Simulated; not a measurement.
# InH2+ (triplet): one geometry, many settings at distance In1–H2 = 2.692 Å

Aim: run InH2+ (triplet) at one geometry under a spread of methods and options, and see what each costs and gives.

Computed with an electronic-structure code, Gaussian basis. Level: the settings change from run to run.

21 further runs of the same task are left out: 15 that didn't finish, 6 set aside as unsound or not needed.

## 1. The system

The geometry derives from a PBE0/def2-TZVP stationary point (not a proven minimum). One bond is set to the value named and the two fragments are kept rigid. No spin-orbit coupling is included. Elements past krypton take def2 core potentials.

3 atoms, charge 1, spin multiplicity 3.

Atoms are counted from 1 here; the program's logs count them from 0.

Bond lengths: In1–H3 1.966 Å.

## 2. MP2 on ROHF/def2-mTZVP

Contents of in.yaml:

```yaml
crystal:
  periodic: [false, false, false]
  atoms:
    - {symbol: In, position_ang: [0.000000, -0.003640, -0.032697]}
    - {symbol: H, position_ang: [0.000000, 1.561566, 2.157507]}
    - {symbol: H, position_ang: [0.000000, -1.146933, 1.567121]}
basis:
  gaussian: {orbitals: def2-mTZVP}
total_charge: 1
magnetization: {spin_polarized: false, initial_magnetization: 2}
correlation: {method: mp2, electrons: valence}
```

Command:

```console
> dft run in.yaml --threads 1 --pin off --events-out ev --progress --plain --max-ram 2393MiB
```

Standard output:

```text
Functional definition: HF
  name "HF"
  cite "Fock, Z. Phys. 61, 126 (1930) doi:10.1007/BF01340294"
  parent pbe
  exchange = exact_x
  correlation = 0
509 factors; integrals over basis functions are off by at most 1.6e-4 eV
mean field evaluation 1: about -5169.6096 eV, gradient 5.9e0 eV
mean field evaluation 2: about -5169.6296 eV, gradient 5.9e0 eV
mean field evaluation 4: about -5170.2462 eV, gradient 7.9e-1 eV
mean field evaluation 8: about -5170.2598 eV, gradient 2.1e-1 eV
mean field evaluation 16: about -5170.2732 eV, gradient 5.0e-5 eV
mean field evaluation 32: about -5170.2692 eV, gradient 1.8e-1 eV
mean field -5170.27317085 eV, -190.0040344918 hartree, gradient 3.0e-6 eV, S^2 2.000000; 2 other end points of the search recorded, 0 dependent functions left out
4 core orbitals not correlated: weight in the atoms' cores, before any rotation towards them, 1.000 or more for the frozen orbitals, at most 0.000 for the correlated occupied ones
reference -5170.27317085 eV, -190.0040344918 hartree; 8, 6 occupied and 30, 32 virtual orbitals, 509 factors
second order -2.33097634 eV of doubles, -0.15927905 eV of singles
Total energy: -5172.76342625 eV, -190.0955496895 hartree
```

Run time: 0.51 s. Hardware: 1 thread of Arm Neoverse V2, shared host.

## 3. MP2 on ROHF/def2-SVPD

Changes to in.yaml since step 2:

```diff
@@ -7,3 +7,3 @@
 basis:
-  gaussian: {orbitals: def2-mTZVP}
+  gaussian: {orbitals: def2-SVPD}
 total_charge: 1
@@ -11 +11,3 @@
 correlation: {method: mp2, electrons: valence}
+scf: {lower_state_search: off}
+output: {forces: true}
```

The command is unchanged.

Standard output:

```text
Functional definition: HF
  name "HF"
  cite "Fock, Z. Phys. 61, 126 (1930) doi:10.1007/BF01340294"
  parent pbe
  exchange = exact_x
  correlation = 0
these checks for a lower state are left out or cut short: starts, cluster_reference, orbital_swaps, neighbouring_geometries, increment
584 factors; integrals over basis functions are off by at most 2.8e-4 eV
mean field evaluation 1: about -5169.6084 eV, gradient 5.7e0 eV
mean field evaluation 2: about -5169.6136 eV, gradient 5.7e0 eV
mean field evaluation 4: about -5170.2168 eV, gradient 7.9e-1 eV
mean field evaluation 8: about -5170.2250 eV, gradient 2.9e-1 eV
mean field evaluation 16: about -5170.2367 eV, gradient 9.2e-6 eV
mean field -5170.23669320 eV, -190.0026939626 hartree, gradient 9.2e-6 eV, S^2 2.000000; 0 other end points of the search recorded, 0 dependent functions left out
4 core orbitals not correlated: weight in the atoms' cores, before any rotation towards them, 1.000 or more for the frozen orbitals, at most 0.000 for the correlated occupied ones
reference -5170.23669320 eV, -190.0026939626 hartree; 8, 6 occupied and 36, 38 virtual orbitals, 584 factors
second order -1.55396363 eV of doubles, -0.16072096 eV of singles
the calculation of the forces begins
Total energy: -5171.95137778 eV, -190.0657074587 hartree
Atom 0 at     0.000000    -0.003640    -0.032697 Å, force    -0.000000    -0.827538     1.265475 eV/Å
Atom 1 at     0.000000     1.561566     2.157507 Å, force     0.000000    -0.003439    -0.046125 eV/Å
Atom 2 at     0.000000    -1.146933     1.567121 Å, force     0.000000     0.830977    -1.219350 eV/Å
Dipole moment:    -0.000000     0.093985     0.005584 e Å
Checks for a lower state left out: starts, cluster_reference, orbital_swaps, neighbouring_geometries, increment
```

Run time: 0.84 s. Hardware: 1 thread of Arm Neoverse V2, shared host.

## 4. CASSCF(2,5)/def2-mTZVP

Changes to in.yaml since step 3:

```diff
@@ -7,7 +7,5 @@
 basis:
-  gaussian: {orbitals: def2-SVPD}
+  gaussian: {orbitals: def2-mTZVP}
 total_charge: 1
 magnetization: {spin_polarized: false, initial_magnetization: 2}
-correlation: {method: mp2, electrons: valence}
-scf: {lower_state_search: off}
-output: {forces: true}
+correlation: {active_space: {window: {electrons: 2, orbitals: 5}}}
```

The command is unchanged.

Standard output:

```text
Functional definition: HF
  name "HF"
  cite "Fock, Z. Phys. 61, 126 (1930) doi:10.1007/BF01340294"
  parent pbe
  exchange = exact_x
  correlation = 0
509 factors; integrals over basis functions are off by at most 1.6e-4 eV
mean field evaluation 1: about -5169.6096 eV, gradient 5.9e0 eV
mean field evaluation 2: about -5169.6296 eV, gradient 5.9e0 eV
mean field evaluation 4: about -5170.2462 eV, gradient 7.9e-1 eV
mean field evaluation 8: about -5170.2598 eV, gradient 2.1e-1 eV
mean field evaluation 16: about -5170.2732 eV, gradient 5.0e-5 eV
mean field evaluation 32: about -5170.2692 eV, gradient 1.8e-1 eV
mean field -5170.27317085 eV, -190.0040344918 hartree, gradient 3.0e-6 eV, S^2 2.000000; 2 other end points of the search recorded, 0 dependent functions left out
reference -5170.27317085 eV, -190.0040344918 hartree; 12, 10 occupied and 30, 32 virtual orbitals, 509 factors
state -5170.27712120 eV, -190.0041796644 hartree
Total energy: -5170.27712120 eV, -190.0041796644 hartree
```

Wall time 1.4 s (1 thread of Arm Neoverse V2, shared host).

From the report: 25 determinants; active occupations 1.00, 1.00, 0.00, 0.00, 0.00.

## 5. CCSDT on UHF/def2-SVPD

Contents of in.yaml:

```yaml
crystal:
  periodic: [false, false, false]
  atoms:
    - {symbol: In, position_ang: [0.000000, -0.003640, -0.032697]}
    - {symbol: H, position_ang: [0.000000, 1.561566, 2.157507]}
    - {symbol: H, position_ang: [0.000000, -1.146933, 1.567121]}
basis:
  gaussian: {orbitals: def2-SVPD}
total_charge: 1
magnetization: {spin_polarized: true, initial_magnetization: 2}
correlation: {method: ccsdt, electrons: outside_noble_gas}
```

The command is unchanged.

Standard output:

```text
Functional definition: HF
  name "HF"
  cite "Fock, Z. Phys. 61, 126 (1930) doi:10.1007/BF01340294"
  parent pbe
  exchange = exact_x
  correlation = 0
1010 factors; integrals over basis functions are off by at most 1.7e-7 eV
mean field evaluation 1: about -5169.7653 eV, gradient 6.1e0 eV
mean field evaluation 2: about -5169.7707 eV, gradient 6.1e0 eV
mean field evaluation 4: about -5170.5507 eV, gradient 1.1e0 eV
mean field evaluation 8: about -5170.5829 eV, gradient 3.2e-3 eV
mean field evaluation 16: about -5170.5794 eV, gradient 3.1e-1 eV
mean field -5170.58288604 eV, -190.0154163151 hartree, gradient 7.3e-6 eV, S^2 2.069807; 0 other end points of the search recorded, 0 dependent functions left out
9 core orbitals not correlated: weight in the atoms' cores, before any rotation towards them, 0.997 or more for the frozen orbitals, at most 0.002 for the correlated occupied ones
reference -5170.58288604 eV, -190.0154163151 hartree; 3, 1 occupied and 36, 38 virtual orbitals, 1010 factors
second order -0.68185526 eV of doubles, -0.00000000 eV of singles
cycle   1  -0.88906266 eV  change   -2.1e-1 eV  update   5.5e-2
cycle   2  -1.06430429 eV  change   -1.8e-1 eV  update   3.1e-2
cycle   3  -1.08813411 eV  change   -2.4e-2 eV  update   1.0e-2
cycle   4  -1.09593664 eV  change   -7.8e-3 eV  update   4.1e-3
cycle   5  -1.09601110 eV  change   -7.4e-5 eV  update   2.0e-3
cycle   6  -1.09654593 eV  change   -5.3e-4 eV  update   1.0e-3
cycle   7  -1.09714710 eV  change   -6.0e-4 eV  update   3.7e-4
cycle   8  -1.09685928 eV  change    2.9e-4 eV  update   1.7e-4
cycle   9  -1.09681574 eV  change    4.4e-5 eV  update   1.0e-4
cycle  10  -1.09691126 eV  change   -9.6e-5 eV  update   4.8e-5
cycle  11  -1.09691528 eV  change   -4.0e-6 eV  update   1.9e-5
cycle  12  -1.09690311 eV  change    1.2e-5 eV  update   7.8e-6
cycle  13  -1.09690146 eV  change    1.6e-6 eV  update   2.9e-6
cycle  14  -1.09690226 eV  change   -8.0e-7 eV  update   1.6e-6
cycle  15  -1.09690252 eV  change   -2.6e-7 eV  update   7.2e-7
cycle  16  -1.09690245 eV  change    6.9e-8 eV  update   3.1e-7
Total energy: -5171.67978849 eV, -190.0557267367 hartree
```

Wall time 3.9 s (1 thread of Arm Neoverse V2, shared host).

From the report: ⟨S²⟩ of the determinant 2.070 (pure triplet: 2.00); correlation -1.0969 eV; T1 0.027; largest double amplitude 0.08.

## 6. CCSD(T) on UHF/def2-TZVP

Changes to in.yaml since step 5:

```diff
@@ -7,5 +7,5 @@
 basis:
-  gaussian: {orbitals: def2-SVPD}
+  gaussian: {orbitals: def2-TZVP}
 total_charge: 1
 magnetization: {spin_polarized: true, initial_magnetization: 2}
-correlation: {method: ccsdt, electrons: outside_noble_gas}
+correlation: {method: ccsd_t, electrons: outside_noble_gas}
```

Same command.

Standard output:

```text
Functional definition: HF
  name "HF"
  cite "Fock, Z. Phys. 61, 126 (1930) doi:10.1007/BF01340294"
  parent pbe
  exchange = exact_x
  correlation = 0
587 factors; integrals over basis functions are off by at most 1.1e-3 eV
mean field evaluation 1: about -5169.7886 eV, gradient 8.3e0 eV
mean field evaluation 2: about -5169.7904 eV, gradient 8.3e0 eV
mean field evaluation 4: about -5170.6262 eV, gradient 1.8e0 eV
mean field evaluation 8: about -5170.7110 eV, gradient 5.6e-3 eV
mean field evaluation 16: about -5170.7085 eV, gradient 2.0e-1 eV
mean field -5170.71097824 eV, -190.0201236166 hartree, gradient 8.6e-6 eV, S^2 2.071823; 0 other end points of the search recorded, 0 dependent functions left out
9 core orbitals not correlated: weight in the atoms' cores, before any rotation towards them, 0.997 or more for the frozen orbitals, at most 0.002 for the correlated occupied ones
reference -5170.71097824 eV, -190.0201236166 hartree; 3, 1 occupied and 50, 52 virtual orbitals, 587 factors
second order -0.74385528 eV of doubles, -0.00000000 eV of singles
cycle   1  -0.93415093 eV  change   -1.9e-1 eV  update   5.3e-2
cycle   2  -1.09399010 eV  change   -1.6e-1 eV  update   3.0e-2
cycle   3  -1.11152354 eV  change   -1.8e-2 eV  update   9.7e-3
cycle   4  -1.11863068 eV  change   -7.1e-3 eV  update   3.7e-3
cycle   5  -1.11894773 eV  change   -3.2e-4 eV  update   1.8e-3
cycle   6  -1.11944139 eV  change   -4.9e-4 eV  update   8.1e-4
cycle   7  -1.11965538 eV  change   -2.1e-4 eV  update   2.7e-4
cycle   8  -1.11952494 eV  change    1.3e-4 eV  update   1.0e-4
cycle   9  -1.11954777 eV  change   -2.3e-5 eV  update   5.6e-5
cycle  10  -1.11956217 eV  change   -1.4e-5 eV  update   3.0e-5
cycle  11  -1.11956724 eV  change   -5.1e-6 eV  update   9.6e-6
cycle  12  -1.11956248 eV  change    4.8e-6 eV  update   2.5e-6
perturbative correction -0.01297819 eV, -0.0004769395 hartree
Total energy: -5171.84351891 eV, -190.0617437184 hartree
```

It took 1.2 s on 1 thread of Arm Neoverse V2, shared host.

From the report: ⟨S²⟩ of the determinant 2.072 (pure triplet: 2.00); correlation -1.1325 eV; T1 0.027; largest double amplitude 0.09.

## 7. CASSCF(4,3)/def2-SVP

Contents of in.yaml:

```yaml
crystal:
  periodic: [false, false, false]
  atoms:
    - {symbol: In, position_ang: [0.000000, -0.003640, -0.032697]}
    - {symbol: H, position_ang: [0.000000, 1.561566, 2.157507]}
    - {symbol: H, position_ang: [0.000000, -1.146933, 1.567121]}
basis:
  gaussian: {orbitals: def2-SVP}
total_charge: 1
magnetization: {spin_polarized: false, initial_magnetization: 2}
hamiltonian: {pseudopotentials: {relativity: scalar}}
correlation: {active_space: {window: {electrons: 4, orbitals: 3}, states: [{multiplicity: 3, weights: [1, 0.5, 1]}], root: 1}}
```

Launched as before.

Standard output:

```text
Functional definition: HF
  name "HF"
  cite "Fock, Z. Phys. 61, 126 (1930) doi:10.1007/BF01340294"
  parent pbe
  exchange = exact_x
  correlation = 0
769 factors; integrals over basis functions are off by at most 1.4e-7 eV
mean field evaluation 1: about -5169.5857 eV, gradient 5.7e0 eV
mean field evaluation 2: about -5169.6027 eV, gradient 5.6e0 eV
mean field evaluation 4: about -5170.1801 eV, gradient 7.3e-1 eV
mean field evaluation 8: about -5170.1877 eV, gradient 2.8e-1 eV
mean field evaluation 16: about -5170.1997 eV, gradient 2.2e-5 eV
mean field evaluation 32: about -5170.1951 eV, gradient 1.8e-1 eV
mean field -5170.19966321 eV, -190.0013331358 hartree, gradient 1.3e-6 eV, S^2 2.000000; 2 other end points of the search recorded, 0 dependent functions left out
reference -5170.19966321 eV, -190.0013331358 hartree; 12, 10 occupied and 24, 26 virtual orbitals, 769 factors
state -5169.51392192 eV, -189.9761326083 hartree
state -5164.69459260 eV, -189.7990255224 hartree
state -5163.80338259 eV, -189.7662741586 hartree
Total energy: -5164.69459260 eV, -189.7990255224 hartree
Relativity: scalar
```

It took 0.72 s on 1 thread of Arm Neoverse V2, shared host.

From the report: 9 determinants; active occupations (of the averaged states) 1.40, 1.40, 1.20.

## 8. NEVPT2(4,4)/def2-mTZVP

Contents of in.yaml:

```yaml
crystal:
  periodic: [false, false, false]
  atoms:
    - {symbol: In, position_ang: [0.000000, -0.003640, -0.032697]}
    - {symbol: H, position_ang: [0.000000, 1.561566, 2.157507]}
    - {symbol: H, position_ang: [0.000000, -1.146933, 1.567121]}
basis:
  gaussian: {orbitals: def2-mTZVP}
total_charge: 1
magnetization: {spin_polarized: false, initial_magnetization: 2}
correlation: {method: sc_nevpt2, electrons: outside_noble_gas, active_space: {window: {electrons: 4, orbitals: 4}}}
```

The command is unchanged.

Standard output:

```text
Functional definition: HF
  name "HF"
  cite "Fock, Z. Phys. 61, 126 (1930) doi:10.1007/BF01340294"
  parent pbe
  exchange = exact_x
  correlation = 0
509 factors; integrals over basis functions are off by at most 1.6e-4 eV
mean field evaluation 1: about -5169.6096 eV, gradient 5.9e0 eV
mean field evaluation 2: about -5169.6296 eV, gradient 5.9e0 eV
mean field evaluation 4: about -5170.2462 eV, gradient 7.9e-1 eV
mean field evaluation 8: about -5170.2598 eV, gradient 2.1e-1 eV
mean field evaluation 16: about -5170.2732 eV, gradient 5.0e-5 eV
mean field evaluation 32: about -5170.2692 eV, gradient 1.8e-1 eV
mean field -5170.27317085 eV, -190.0040344918 hartree, gradient 3.0e-6 eV, S^2 2.000000; 2 other end points of the search recorded, 0 dependent functions left out
reference -5170.27317085 eV, -190.0040344918 hartree; 12, 10 occupied and 30, 32 virtual orbitals, 509 factors
state -5171.01102383 eV, -190.0311500885 hartree
state -5171.01102383 eV, -190.0311500885 hartree; corrected -5171.34388957 eV, -190.0433826790 hartree
Total energy: -5171.34388957 eV, -190.0433826790 hartree
```

Wall time 1.2 s (1 thread of Arm Neoverse V2, shared host).

From the report: 36 determinants; active occupations 1.95, 1.00, 1.00, 0.05.

## 9. HF/def2-TZVP

Contents of in.yaml:

```yaml
crystal:
  periodic: [false, false, false]
  atoms:
    - {symbol: In, position_ang: [0.000000, -0.003640, -0.032697]}
    - {symbol: H, position_ang: [0.000000, 1.561566, 2.157507]}
    - {symbol: H, position_ang: [0.000000, -1.146933, 1.567121]}
basis:
  gaussian: {orbitals: def2-TZVP}
total_charge: 1
magnetization: {spin_polarized: false, initial_magnetization: 2}
hamiltonian: {xc: hf}
output: {orbitals: {seedname: orbitals}}
```

Launched as before.

Standard output:

```text
Functional definition: HF
  name "HF"
  cite "Fock, Z. Phys. 61, 126 (1930) doi:10.1007/BF01340294"
  parent pbe
  exchange = exact_x
  correlation = 0
632 factors; their error is unknown
mean field evaluation 1: about -5169.4413 eV, gradient 9.2e0 eV
mean field evaluation 2: about -5170.0288 eV, gradient 5.5e0 eV
mean field evaluation 4: about -5170.1300 eV, gradient 3.8e-1 eV
mean field evaluation 8: about -5170.1323 eV, gradient 1.5e-1 eV
mean field evaluation 16: about -5170.3574 eV, gradient 1.4e-1 eV
mean field evaluation 32: about -5170.3255 eV, gradient 2.8e-1 eV
mean field evaluation 64: about -5170.1353 eV, gradient 1.2e-1 eV
mean field -5170.35804157 eV, -190.0071534332 hartree, gradient 3.6e-5 eV, S^2 2.000000; 0 other end points of the search recorded, 0 dependent functions left out
reference -5170.35804157 eV, -190.0071534332 hartree; 12, 10 occupied and 50, 52 virtual orbitals, 632 factors
Total energy: -5170.35804157 eV, -190.0071534332 hartree
```

It took 0.6 s on 1 thread of Arm Neoverse V2, shared host.

## 10. CCSD/def2-SVPD

Changes to in.yaml since step 9:

```diff
@@ -7,6 +7,8 @@
 basis:
-  gaussian: {orbitals: def2-TZVP}
+  gaussian: {orbitals: def2-SVPD}
 total_charge: 1
 magnetization: {spin_polarized: false, initial_magnetization: 2}
-hamiltonian: {xc: hf}
-output: {orbitals: {seedname: orbitals}}
+hamiltonian: {xc: {name: r2SCAN}}
+correlation: {method: ccsd, electrons: outside_noble_gas}
+accuracy: high
+scf: {lower_state_search: off}
```

Same command.

Standard output:

```text
Functional definition: r2SCAN
  name "r2SCAN"
  cite "Furness, Kaplan, Ning, Perdew & Sun, J. Phys. Chem. Lett. 11, 8208 (2020) doi:10.1021/acs.jpclett.0c02405"
  cite "Furness, Kaplan, Ning, Perdew & Sun, J. Phys. Chem. Lett. 11, 9248 (2020) doi:10.1021/acs.jpclett.0c03077"
  parent r2scan
  parameter k0 = 0.174
  parameter k1 = 0.065
  parameter a1 = 4.9479
  exchange = r2scan_x(k0 = k0, k1 = k1, a1 = a1)
  correlation = r2scan_c
these checks for a lower state are left out or cut short: stability, starts, cluster_reference, orbital_swaps, neighbouring_geometries, increment
1116 factors; integrals over basis functions are off by at most 3.0e-9 eV
mean field evaluation 1: about -5195.9900 eV, gradient 9.3e0 eV
mean field evaluation 2: about -5195.9890 eV, gradient 9.3e0 eV
mean field evaluation 4: about -5196.9784 eV, gradient 1.4e0 eV
mean field evaluation 8: about -5197.0002 eV, gradient 1.6e-1 eV
mean field evaluation 16: about -5197.0005 eV, gradient 2.9e-5 eV
mean field -5197.00050645 eV, -190.9862459586 hartree, gradient 6.4e-8 eV, S^2 2.000000; 0 other end points of the search recorded, 0 dependent functions left out
9 core orbitals not correlated: weight in the atoms' cores, before any rotation towards them, 0.997 or more for the frozen orbitals, at most 0.002 for the correlated occupied ones
reference -5169.92637290 eV, -189.9912899021 hartree; 3, 1 occupied and 36, 38 virtual orbitals, 1116 factors
second order -0.88196629 eV of doubles, -0.28911039 eV of singles
cycle   1  -1.42587698 eV  change   -2.5e-1 eV  update   5.6e-2
cycle   2  -1.54992325 eV  change   -1.2e-1 eV  update   2.3e-2
cycle   3  -1.55958369 eV  change   -9.7e-3 eV  update   8.3e-3
cycle   4  -1.56442120 eV  change   -4.8e-3 eV  update   4.0e-3
cycle   5  -1.56402485 eV  change    4.0e-4 eV  update   1.6e-3
cycle   6  -1.56396527 eV  change    6.0e-5 eV  update   5.0e-4
cycle   7  -1.56414042 eV  change   -1.8e-4 eV  update   1.8e-4
cycle   8  -1.56404491 eV  change    9.6e-5 eV  update   8.7e-5
cycle   9  -1.56403257 eV  change    1.2e-5 eV  update   4.8e-5
cycle  10  -1.56406009 eV  change   -2.8e-5 eV  update   2.1e-5
cycle  11  -1.56406482 eV  change   -4.7e-6 eV  update   8.1e-6
cycle  12  -1.56406145 eV  change    3.4e-6 eV  update   2.7e-6
cycle  13  -1.56406167 eV  change   -2.1e-7 eV  update   1.1e-6
cycle  14  -1.56406186 eV  change   -1.9e-7 eV  update   5.4e-7
cycle  15  -1.56406177 eV  change    8.7e-8 eV  update   2.1e-7
cycle  16  -1.56406170 eV  change    7.1e-8 eV  update   5.9e-8
cycle  17  -1.56406169 eV  change    8.2e-9 eV  update   3.9e-8
cycle  18  -1.56406168 eV  change    1.4e-8 eV  update   2.1e-8
cycle  19  -1.56406173 eV  change   -4.8e-8 eV  update   9.3e-8
cycle  20  -1.56406175 eV  change   -2.5e-8 eV  update   4.3e-8
cycle  21  -1.56406176 eV  change   -1.1e-8 eV  update   1.5e-8
cycle  22  -1.56406177 eV  change   -4.7e-9 eV  update   5.3e-9
cycle  23  -1.56406177 eV  change   -3.4e-9 eV  update   2.3e-9
cycle  24  -1.56406177 eV  change  -1.2e-10 eV  update  7.1e-10
cycle  25  -1.56406177 eV  change  -5.9e-11 eV  update  2.0e-10
Total energy: -5171.49043467 eV, -190.0487681120 hartree
Checks for a lower state left out: stability, starts, cluster_reference, orbital_swaps, neighbouring_geometries, increment
```

Run time: 6 s. Hardware: 1 thread of Arm Neoverse V2, shared host.

From the report: correlation -1.5641 eV; T1 0.055; largest double amplitude 0.08. The orbitals are Kohn-Sham ones, so correlation energy and T1 don't compare with those on Hartree-Fock orbitals.

## 11. All runs side by side

| level | correlated | functions | energy (eV) | time |
| --- | --- | --- | --- | --- |
| MP2 on ROHF/def2-mTZVP | valence | 42 | -5172.7634 | 0.51 s |
| MP2 on ROHF/def2-SVPD | valence | 48 | -5171.9514 | 0.84 s |
| CASSCF(2,5)/def2-mTZVP |  | 42 | -5170.2771 | 1.4 s |
| CCSDT on UHF/def2-SVPD | outside noble gas | 48 | -5171.6798 | 3.9 s |
| CCSD(T) on UHF/def2-TZVP | outside noble gas | 62 | -5171.8435 | 1.2 s |
| CASSCF(4,3)/def2-SVP (excited root 1 of an average, relativity set) |  | 36 | -5164.6946 | 0.72 s |
| NEVPT2(4,4)/def2-mTZVP | outside noble gas | 42 | -5171.3439 | 1.2 s |
| HF/def2-TZVP |  | 62 | -5170.3580 | 0.6 s |
| CCSD/def2-SVPD (on r2SCAN orbitals) | outside noble gas | 48 | -5171.4904 | 6 s |

## 12. Summary of results

| quantity | value |
| --- | --- |
| runs | 9 |
| quickest | MP2 on ROHF/def2-mTZVP, 0.51 s |
| slowest | CCSD/def2-SVPD (on r2SCAN orbitals), 6 s |

**Reading.** Total energies in different bases, with other cores or another treatment of relativity can't be set against each other. CCSD/def2-SVPD (on r2SCAN orbitals) took 12 times as long as MP2 on ROHF/def2-mTZVP; the jobs differ in more than the method.
